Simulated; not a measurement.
# AsH− (doublet): wave-function methods side by side at distance As1–H2 = 1.260 Å, aug-cc-pVDZ

Aim: climb from Hartree-Fock through coupled cluster and multireference methods for AsH− (doublet) at one geometry and basis, and see what each rung misses.

Method: aug-cc-pVDZ, core rule «outside noble gas», up to 14 orbitals frozen; program: unnamed code, Gaussian basis.

To be run: UHF; CCSD(T) on ROHF; CCSD(T) on UHF; BCCD(T) on ROHF; CISD as a restricted active space (open shells left free, so some higher excitations enter); CCSDT(Q) on ROHF; CCSDT(Q) on UHF; CCSDTQ on ROHF; CCSDTQ on UHF; CASSCF and MRCISD+Q, 3 electrons in 3 orbitals; CASSCF and NEVPT2, 3 electrons in 3 orbitals; CASSCF and MRCISD+Q, 7 electrons in 5 orbitals; CASSCF and NEVPT2, 7 electrons in 5 orbitals; Full CI.

1 further run of the same task is left out (for a known fault of the program). Runs told in other sessions of the task aren't counted.

## 1. What is computed

The geometry derives from a PBE0/def2-TZVPD stationary point (not a proven minimum). One bond is set to the value named and the two fragments are kept rigid. No spin-orbit coupling is included. The filled d shell of As may be among the frozen orbitals whatever the setting's name suggests.

2 atoms, charge -1, spin multiplicity 2.

Atoms are counted from 1 here; the program's logs count them from 0.

Bond lengths: As1–H2 1.260 Å.

In the tables R marks a restricted open-shell determinant and U an unrestricted one; 'pair' is the active space of 3 electrons in 3 orbitals; 'valence' is the active space of 7 electrons in 5 orbitals; energies count from the table's Hartree-Fock row.

## 2. UHF

The input, in.yaml:

```yaml
crystal:
  periodic: [false, false, false]
  atoms:
    - {symbol: As, position_ang: [0.000000, 0.000000, 0.000000]}
    - {symbol: H, position_ang: [0.000000, 0.000000, 1.260000]}
basis:
  gaussian: {orbitals: aug-cc-pVDZ}
total_charge: -1
magnetization: {spin_polarized: true, initial_magnetization: 1}
hamiltonian: {xc: hf}
output: {orbitals: {seedname: orbitals}}
```

Launch:

```sh
> dft run in.yaml --threads 1 --pin off --events-out ev --progress --plain --max-ram 4096MiB --backend cpu
```

What it wrote:

```text
Functional definition: HF
  name "HF"
  cite "Fock, Z. Phys. 61, 126 (1930) doi:10.1007/BF01340294"
  parent pbe
  exchange = exact_x
  correlation = 0
511 factors; integrals over basis functions are off by at most 2.8e-4 eV
mean field evaluation 1: about -60808.3712 eV, gradient 8.8e0 eV
mean field evaluation 2: about -60808.3714 eV, gradient 8.8e0 eV
mean field evaluation 4: about -60809.1459 eV, gradient 9.8e-1 eV
mean field evaluation 8: about -60809.1661 eV, gradient 8.1e-3 eV
mean field evaluation 16: about -60808.9331 eV, gradient 1.8e0 eV
mean field evaluation 32: about -60800.5171 eV, gradient 5.5e0 eV
mean field evaluation 64: about -60796.3153 eV, gradient 1.2e1 eV
mean field -60809.16612312 eV, -2234.6956370915 hartree, gradient 2.4e-5 eV, S^2 0.766425; 2 other end points of the search recorded, 0 dependent functions left out
reference -60809.16612312 eV, -2234.6956370915 hartree; 18, 17 occupied and 27, 28 virtual orbitals, 511 factors
Total energy: -60809.16612312 eV, -2234.6956370915 hartree
```

It took 1.2 s on 1 thread of AMD EPYC 7R13, shared host; peak memory 0.33 GiB.

From the report: ⟨S²⟩ of the determinant 0.766 (pure doublet: 0.75).

## 3. CCSD(T) on ROHF

The input, in.yaml:

```yaml
crystal:
  periodic: [false, false, false]
  atoms:
    - {symbol: As, position_ang: [0.000000, 0.000000, 0.000000]}
    - {symbol: H, position_ang: [0.000000, 0.000000, 1.260000]}
basis:
  gaussian: {orbitals: aug-cc-pVDZ}
total_charge: -1
magnetization: {spin_polarized: false, initial_magnetization: 1}
correlation: {method: ccsd_t, electrons: outside_noble_gas}
output: {forces: true}
```

Same command.

What it wrote (excerpt; [...] marks lines left out):

```text
Functional definition: HF
  name "HF"
  cite "Fock, Z. Phys. 61, 126 (1930) doi:10.1007/BF01340294"
  parent pbe
[...]
511 factors; integrals over basis functions are off by at most 2.8e-4 eV
[...]
mean field -60809.06957636 eV, -2234.6920890636 hartree, gradient 2.0e-6 eV, S^2 0.750000; 3 other end points of the search recorded, 0 dependent functions left out
[...]
determinant -60809.06957636 eV, -2234.6920890636 hartree, with singles and doubles -60812.53529130 eV, -2234.8194517383 hartree
determinant -60806.29128314 eV, -2234.5899886707 hartree, with singles and doubles -60809.60532667 eV, -2234.7117775242 hartree
14 core orbitals not correlated: weight in the atoms' cores, before any rotation towards them, 0.999 or more for the frozen orbitals, at most 0.000 for the correlated occupied ones
reference -60809.06957636 eV, -2234.6920890636 hartree; 4, 3 occupied and 27, 28 virtual orbitals, 511 factors
second order -2.88687013 eV of doubles, -0.05534717 eV of singles
cycle   1  -3.46590972 eV  change   -1.9e-4 eV  update   5.0e-4
[...]
cycle   7  -3.46606393 eV  change    1.5e-6 eV  update   1.3e-6
perturbative correction -0.10536971 eV, -0.0038722654 hartree
[...]
Total energy: -60812.64101000 eV, -2234.8233368290 hartree
Atom 0 at     0.000000     0.000000     0.000000 Å, force    -0.000000     0.000000    -9.580902 eV/Å
Atom 1 at     0.000000     0.000000     1.260000 Å, force     0.000000    -0.000000     9.580902 eV/Å
Dipole moment:     0.000000    -0.000000     0.127729 e Å
```

Run time: 3 s. Hardware: 1 thread of AMD EPYC 7R13, shared host; peak memory 0.33 GiB.

From the report: correlation -3.5714 eV; T1 0.019; largest double amplitude 0.06.

## 4. CCSD(T) on UHF

in.yaml: that of step 3 with these lines changed.

```diff
@@ -8,3 +8,3 @@
 total_charge: -1
-magnetization: {spin_polarized: false, initial_magnetization: 1}
+magnetization: {spin_polarized: true, initial_magnetization: 1}
 correlation: {method: ccsd_t, electrons: outside_noble_gas}
```

Same command.

What it wrote (excerpt; [...] marks lines left out):

```text
Functional definition: HF
  name "HF"
  cite "Fock, Z. Phys. 61, 126 (1930) doi:10.1007/BF01340294"
  parent pbe
[...]
511 factors; integrals over basis functions are off by at most 2.8e-4 eV
[...]
mean field -60809.16612312 eV, -2234.6956370915 hartree, gradient 2.0e-6 eV, S^2 0.766425; 16 other end points of the search recorded, 0 dependent functions left out
determinant -60809.16612312 eV, -2234.6956370915 hartree, with singles and doubles -60812.54002780 eV, -2234.8196258015 hartree
determinant -60808.12237188 eV, -2234.6572799409 hartree, with singles and doubles -60810.90058206 eV, -2234.7593772817 hartree
determinant -60807.67651396 eV, -2234.6408949646 hartree, with singles and doubles -60810.53897819 eV, -2234.7460885849 hartree
determinant -60806.92238203 eV, -2234.6131811272 hartree, with singles and doubles -60809.70173204 eV, -2234.7153203561 hartree
[...]
determinant -60805.83424677 eV, -2234.5731928939 hartree, with singles and doubles -60809.05078598 eV, -2234.6913985296 hartree
14 core orbitals not correlated: weight in the atoms' cores, before any rotation towards them, 0.999 or more for the frozen orbitals, at most 0.000 for the correlated occupied ones
reference -60809.16612312 eV, -2234.6956370915 hartree; 4, 3 occupied and 27, 28 virtual orbitals, 511 factors
second order -2.83322338 eV of doubles, -0.00000000 eV of singles
cycle   1  -3.37411646 eV  change   -2.1e-4 eV  update   5.6e-4
[...]
cycle   8  -3.37428257 eV  change    6.4e-7 eV  update   3.9e-7
perturbative correction -0.10251888 eV, -0.0037674993 hartree
[...]
Total energy: -60812.64292457 eV, -2234.8234071881 hartree
Atom 0 at     0.000000     0.000000     0.000000 Å, force    -0.000000     0.000000    -9.580743 eV/Å
Atom 1 at     0.000000     0.000000     1.260000 Å, force    -0.000000    -0.000000     9.580743 eV/Å
Dipole moment:     0.000000    -0.000000     0.127792 e Å
```

Run time: 7.5 s. Hardware: 1 thread of AMD EPYC 7R13, shared host; peak memory 0.33 GiB.

From the report: ⟨S²⟩ of the determinant 0.766 (pure doublet: 0.75); correlation -3.4768 eV; T1 0.014; largest double amplitude 0.06.

## 5. BCCD(T) on ROHF

The input, in.yaml:

```yaml
crystal:
  periodic: [false, false, false]
  atoms:
    - {symbol: As, position_ang: [0.000000, 0.000000, 0.000000]}
    - {symbol: H, position_ang: [0.000000, 0.000000, 1.260000]}
basis:
  gaussian: {orbitals: aug-cc-pVDZ}
total_charge: -1
magnetization: {spin_polarized: false, initial_magnetization: 1}
correlation: {method: bccd_t, electrons: outside_noble_gas}
```

Same command.

What it wrote (excerpt; [...] marks lines left out):

```text
Functional definition: HF
  name "HF"
  cite "Fock, Z. Phys. 61, 126 (1930) doi:10.1007/BF01340294"
  parent pbe
[...]
511 factors; integrals over basis functions are off by at most 2.8e-4 eV
[...]
mean field -60809.06957636 eV, -2234.6920890636 hartree, gradient 2.0e-6 eV, S^2 0.750000; 3 other end points of the search recorded, 0 dependent functions left out
[...]
determinant -60809.06957636 eV, -2234.6920890636 hartree, with singles and doubles -60812.53529130 eV, -2234.8194517383 hartree
determinant -60806.29128314 eV, -2234.5899886707 hartree, with singles and doubles -60809.60532667 eV, -2234.7117775242 hartree
14 core orbitals not correlated: weight in the atoms' cores, before any rotation towards them, 0.999 or more for the frozen orbitals, at most 0.000 for the correlated occupied ones
reference -60809.06957636 eV, -2234.6920890636 hartree; 4, 3 occupied and 27, 28 virtual orbitals, 511 factors
second order -2.88687013 eV of doubles, -0.05534717 eV of singles
cycle   1  -3.46586901 eV  change   -1.5e-4 eV  update   3.6e-3
[...]
cycle   8  -3.46531735 eV  change   -3.1e-7 eV  update   3.6e-6
perturbative correction -0.10579430 eV, -0.0038878688 hartree
Total energy: -60812.64068801 eV, -2234.8233249962 hartree
```

It took 2.3 s on 1 thread of AMD EPYC 7R13, shared host; peak memory 0.33 GiB.

From the report: correlation -3.5711 eV; largest double amplitude 0.06.

## 6. CISD as a restricted active space (open shells left free, so some higher excitations enter)

in.yaml: that of step 5 with these lines changed.

```diff
@@ -9,2 +9,2 @@
 magnetization: {spin_polarized: false, initial_magnetization: 1}
-correlation: {method: bccd_t, electrons: outside_noble_gas}
+correlation: {active_space: {ras: {orbitals: [3, 1, 27], electrons: 7, max_holes: 2, max_particles: 2}, fixed_orbitals: true}}
```

Launched as before.

What it wrote:

```text
Functional definition: HF
  name "HF"
  cite "Fock, Z. Phys. 61, 126 (1930) doi:10.1007/BF01340294"
  parent pbe
  exchange = exact_x
  correlation = 0
511 factors; integrals over basis functions are off by at most 2.8e-4 eV
mean field evaluation 1: about -60808.2932 eV, gradient 1.2e1 eV
mean field evaluation 2: about -60808.2934 eV, gradient 1.2e1 eV
mean field evaluation 4: about -60809.0594 eV, gradient 1.0e0 eV
mean field evaluation 8: about -60809.0696 eV, gradient 8.1e-4 eV
mean field evaluation 16: about -60809.0696 eV, gradient 1.5e-6 eV
mean field -60809.06957636 eV, -2234.6920890636 hartree, gradient 2.0e-6 eV, S^2 0.750000; 2 other end points of the search recorded, 0 dependent functions left out
reference -60809.06957636 eV, -2234.6920890636 hartree; 18, 17 occupied and 27, 28 virtual orbitals, 511 factors
state -60812.38110289 eV, -2234.8137854189 hartree
Total energy: -60812.38110289 eV, -2234.8137854189 hartree
```

Wall time 1.1 s (1 thread of AMD EPYC 7R13, shared host); peak memory 0.33 GiB.

From the report: 4,910 determinants.

## 7. CCSDT(Q) on ROHF

in.yaml: that of step 6 with these lines changed.

```diff
@@ -9,2 +9,2 @@
 magnetization: {spin_polarized: false, initial_magnetization: 1}
-correlation: {active_space: {ras: {orbitals: [3, 1, 27], electrons: 7, max_holes: 2, max_particles: 2}, fixed_orbitals: true}}
+correlation: {method: ccsdt_q, electrons: outside_noble_gas}
```

The command is unchanged.

What it wrote (excerpt; [...] marks lines left out):

```text
Functional definition: HF
  name "HF"
  cite "Fock, Z. Phys. 61, 126 (1930) doi:10.1007/BF01340294"
  parent pbe
[...]
759 factors; integrals over basis functions are off by at most 1.6e-7 eV
[...]
mean field -60809.06961079 eV, -2234.6920903289 hartree, gradient 2.2e-6 eV, S^2 0.750000; 3 other end points of the search recorded, 0 dependent functions left out
[...]
determinant -60809.06961079 eV, -2234.6920903289 hartree, with singles and doubles -60812.53532884 eV, -2234.8194531180 hartree
determinant -60806.29131713 eV, -2234.5899899199 hartree, with singles and doubles -60809.60671756 eV, -2234.7118286386 hartree
14 core orbitals not correlated: weight in the atoms' cores, before any rotation towards them, 0.999 or more for the frozen orbitals, at most 0.000 for the correlated occupied ones
reference -60809.06961079 eV, -2234.6920903289 hartree; 4, 3 occupied and 27, 28 virtual orbitals, 759 factors
second order -2.88687517 eV of doubles, -0.05534717 eV of singles
cycle   1  -3.34201531 eV  change   -4.0e-1 eV  update   5.9e-2
[...]
cycle  16  -3.59019738 eV  change   -2.0e-7 eV  update   4.7e-7
perturbative correction -0.00544369 eV, -0.0002000519 hartree
Total energy: -60812.66525187 eV, -2234.8242277011 hartree
```

It took 7 s on 1 thread of AMD EPYC 7R13, shared host; peak memory 0.33 GiB.

From the report: correlation -3.5956 eV; T1 0.019; largest double amplitude 0.07.

## 8. CCSDT(Q) on UHF

in.yaml: that of step 7 with these lines changed.

```diff
@@ -8,3 +8,3 @@
 total_charge: -1
-magnetization: {spin_polarized: false, initial_magnetization: 1}
+magnetization: {spin_polarized: true, initial_magnetization: 1}
 correlation: {method: ccsdt_q, electrons: outside_noble_gas}
```

The command is unchanged.

What it wrote (excerpt; [...] marks lines left out):

```text
Functional definition: HF
  name "HF"
  cite "Fock, Z. Phys. 61, 126 (1930) doi:10.1007/BF01340294"
  parent pbe
[...]
759 factors; integrals over basis functions are off by at most 1.6e-7 eV
[...]
mean field -60809.16615758 eV, -2234.6956383579 hartree, gradient 1.1e-6 eV, S^2 0.766425; 16 other end points of the search recorded, 0 dependent functions left out
determinant -60809.16615758 eV, -2234.6956383579 hartree, with singles and doubles -60812.54006513 eV, -2234.8196271733 hartree
determinant -60808.12240606 eV, -2234.6572811968 hartree, with singles and doubles -60810.90062015 eV, -2234.7593786815 hartree
determinant -60807.67654833 eV, -2234.6408962278 hartree, with singles and doubles -60810.53901673 eV, -2234.7460900011 hartree
determinant -60806.92241846 eV, -2234.6131824662 hartree, with singles and doubles -60809.70177163 eV, -2234.7153218111 hartree
determinant -60806.47907857 eV, -2234.5968900256 hartree, with singles and doubles -60809.27873835 eV, -2234.6997756248 hartree
determinant -60806.29493790 eV, -2234.5901229807 hartree, with singles and doubles -60809.60728889 eV, -2234.7118496344 hartree
determinant -60806.21539736 eV, -2234.5871999199 hartree, with singles and doubles -60808.95821575 eV, -2234.6879966365 hartree
determinant -60805.83428199 eV, -2234.5731941884 hartree, with singles and doubles -60809.05091405 eV, -2234.6914032362 hartree
14 core orbitals not correlated: weight in the atoms' cores, before any rotation towards them, 0.999 or more for the frozen orbitals, at most 0.000 for the correlated occupied ones
reference -60809.16615758 eV, -2234.6956383579 hartree; 4, 3 occupied and 27, 28 virtual orbitals, 759 factors
second order -2.83322838 eV of doubles, -0.00000000 eV of singles
cycle   1  -3.23787404 eV  change   -4.0e-1 eV  update   6.1e-2
[...]
cycle  16  -3.49584427 eV  change   -2.0e-8 eV  update   4.5e-7
perturbative correction -0.00548574 eV, -0.0002015974 hartree
Total energy: -60812.66748759 eV, -2234.8243098625 hartree
```

Run time: 12 s. Hardware: 1 thread of AMD EPYC 7R13, shared host; peak memory 0.33 GiB.

From the report: ⟨S²⟩ of the determinant 0.766 (pure doublet: 0.75); correlation -3.5013 eV; T1 0.014; largest double amplitude 0.07.

## 9. CCSDTQ on ROHF

in.yaml: that of step 8 with these lines changed.

```diff
@@ -8,3 +8,3 @@
 total_charge: -1
-magnetization: {spin_polarized: true, initial_magnetization: 1}
-correlation: {method: ccsdt_q, electrons: outside_noble_gas}
+magnetization: {spin_polarized: false, initial_magnetization: 1}
+correlation: {method: ccsdtq, electrons: outside_noble_gas}
```

Launch:

```sh
> dft run in.yaml --threads 2 --pin off --events-out ev --progress --plain --max-ram 24576MiB --backend cuda --devices 0, --max-vram 18GiB
```

What it wrote (excerpt; [...] marks lines left out):

```text
Functional definition: HF
  name "HF"
  cite "Fock, Z. Phys. 61, 126 (1930) doi:10.1007/BF01340294"
  parent pbe
[...]
759 factors; integrals over basis functions are off by at most 1.6e-7 eV
[...]
mean field -60809.06961079 eV, -2234.6920903289 hartree, gradient 2.2e-6 eV, S^2 0.750000; 3 other end points of the search recorded, 0 dependent functions left out
[...]
determinant -60809.06961079 eV, -2234.6920903289 hartree, with singles and doubles -60812.53532762 eV, -2234.8194530733 hartree
determinant -60806.29131713 eV, -2234.5899899199 hartree, with singles and doubles -60809.60671694 eV, -2234.7118286155 hartree
14 core orbitals not correlated: weight in the atoms' cores, before any rotation towards them, 0.999 or more for the frozen orbitals, at most 0.000 for the correlated occupied ones
reference -60809.06961079 eV, -2234.6920903289 hartree; 4, 3 occupied and 27, 28 virtual orbitals, 759 factors
second order -2.88687517 eV of doubles, -0.05534717 eV of singles
cycle   1  -3.34201632 eV  change   -4.0e-1 eV  update   5.9e-2
[...]
cycle  17  -3.59631325 eV  change    2.1e-7 eV  update   6.4e-7
Total energy: -60812.66592405 eV, -2234.8242524033 hartree
```

Wall time 11 s (1 × H100 (card shared with other runs) with 2 threads of AMD EPYC 7R13, shared host); peak host memory 0.84 GiB.

From the report: correlation -3.5963 eV; T1 0.019; largest double amplitude 0.07.

## 10. CCSDTQ on UHF

in.yaml: that of step 9 with these lines changed.

```diff
@@ -8,3 +8,3 @@
 total_charge: -1
-magnetization: {spin_polarized: false, initial_magnetization: 1}
+magnetization: {spin_polarized: true, initial_magnetization: 1}
 correlation: {method: ccsdtq, electrons: outside_noble_gas}
```

Launched as before.

What it wrote (excerpt; [...] marks lines left out):

```text
Functional definition: HF
  name "HF"
  cite "Fock, Z. Phys. 61, 126 (1930) doi:10.1007/BF01340294"
  parent pbe
[...]
759 factors; integrals over basis functions are off by at most 1.6e-7 eV
[...]
mean field -60809.16615758 eV, -2234.6956383579 hartree, gradient 1.1e-6 eV, S^2 0.766425; 16 other end points of the search recorded, 0 dependent functions left out
determinant -60809.16615758 eV, -2234.6956383579 hartree, with singles and doubles -60812.54006401 eV, -2234.8196271323 hartree
determinant -60808.12240606 eV, -2234.6572811968 hartree, with singles and doubles -60810.90061966 eV, -2234.7593786635 hartree
determinant -60807.67654833 eV, -2234.6408962278 hartree, with singles and doubles -60810.53901536 eV, -2234.7460899507 hartree
determinant -60806.92241846 eV, -2234.6131824662 hartree, with singles and doubles -60809.70177102 eV, -2234.7153217887 hartree
determinant -60806.47907857 eV, -2234.5968900256 hartree, with singles and doubles -60809.27873817 eV, -2234.6997756183 hartree
determinant -60806.29493790 eV, -2234.5901229807 hartree, with singles and doubles -60809.60728966 eV, -2234.7118496626 hartree
determinant -60806.21539736 eV, -2234.5871999199 hartree, with singles and doubles -60808.95821551 eV, -2234.6879966279 hartree
determinant -60805.83428199 eV, -2234.5731941884 hartree, with singles and doubles -60809.05091257 eV, -2234.6914031818 hartree
14 core orbitals not correlated: weight in the atoms' cores, before any rotation towards them, 0.999 or more for the frozen orbitals, at most 0.000 for the correlated occupied ones
reference -60809.16615758 eV, -2234.6956383579 hartree; 4, 3 occupied and 27, 28 virtual orbitals, 759 factors
second order -2.83322838 eV of doubles, -0.00000000 eV of singles
cycle   1  -3.23787504 eV  change   -4.0e-1 eV  update   6.1e-2
[...]
cycle  17  -3.50181429 eV  change    8.9e-8 eV  update   6.6e-7
Total energy: -60812.66797187 eV, -2234.8243276595 hartree
```

Run time: 14 s. Hardware: 1 × H100 (card shared with other runs) with 2 threads of AMD EPYC 7R13, shared host; peak host memory 0.83 GiB.

From the report: ⟨S²⟩ of the determinant 0.766 (pure doublet: 0.75); correlation -3.5018 eV; T1 0.014; largest double amplitude 0.07.

## 11. CASSCF and MRCISD+Q, 3 electrons in 3 orbitals

The input, in.yaml:

```yaml
crystal:
  periodic: [false, false, false]
  atoms:
    - {symbol: As, position_ang: [0.000000, 0.000000, 0.000000]}
    - {symbol: H, position_ang: [0.000000, 0.000000, 1.260000]}
basis:
  gaussian: {orbitals: aug-cc-pVDZ}
total_charge: -1
magnetization: {spin_polarized: false, initial_magnetization: 1}
correlation: {method: fic_mrcisd_q, electrons: outside_noble_gas, active_space: {window: {electrons: 3, orbitals: 3}}}
```

Launch:

```sh
> dft run in.yaml --threads 1 --pin off --events-out ev --progress --plain --max-ram 4096MiB --backend cpu
```

What it wrote (excerpt; [...] marks lines left out):

```text
Functional definition: HF
  name "HF"
  cite "Fock, Z. Phys. 61, 126 (1930) doi:10.1007/BF01340294"
  parent pbe
[...]
511 factors; integrals over basis functions are off by at most 2.8e-4 eV
[...]
mean field -60809.06957636 eV, -2234.6920890636 hartree, gradient 2.0e-6 eV, S^2 0.750000; 2 other end points of the search recorded, 0 dependent functions left out
reference -60809.06957636 eV, -2234.6920890636 hartree; 18, 17 occupied and 27, 28 virtual orbitals, 511 factors
state -60809.39022705 eV, -2234.7038727590 hartree
contracted CI cycle   1: correlation 0.00000000 eV, 0.0000000000 hartree, residual 1.21e1 eV
contracted CI cycle   2: correlation -2.89095516 eV, -0.1062406425 hartree, residual 2.40e0 eV
contracted CI cycle   3: correlation -3.01246245 eV, -0.1107059532 hartree, residual 7.22e-1 eV
[...]
contracted CI cycle   3: correlation -3.12183766 eV, -0.1147254178 hartree, residual 6.76e-1 eV
contracted CI cycle   4: correlation -3.13472406 eV, -0.1151989843 hartree, residual 2.29e-1 eV
contracted CI cycle   5: correlation -3.13616568 eV, -0.1152519629 hartree, residual 8.10e-2 eV
contracted CI cycle   6: correlation -3.13635182 eV, -0.1152588036 hartree, residual 3.01e-2 eV
contracted CI cycle   7: correlation -3.13637842 eV, -0.1152597811 hartree, residual 1.11e-2 eV
contracted CI cycle   8: correlation -3.13638214 eV, -0.1152599178 hartree, residual 4.00e-3 eV
contracted CI cycle   9: correlation -3.13638262 eV, -0.1152599355 hartree, residual 1.51e-3 eV
contracted CI cycle  10: correlation -3.13638269 eV, -0.1152599381 hartree, residual 5.90e-4 eV
state -60809.26560525 eV, -2234.6992929921 hartree; corrected -60812.64914283 eV, -2234.8236357049 hartree
state -60809.39022705 eV, -2234.7038727590 hartree; corrected -60812.65629883 eV, -2234.8238986829 hartree
[...]
Total energy: -60812.65629883 eV, -2234.8238986829 hartree
```

Run time: 4.3 s. Hardware: 1 thread of AMD EPYC 7R13, shared host; peak memory 0.33 GiB.

From the report: 5 determinants; active occupations 1.99, 1.00, 0.01.

[end of part 1 of 2]
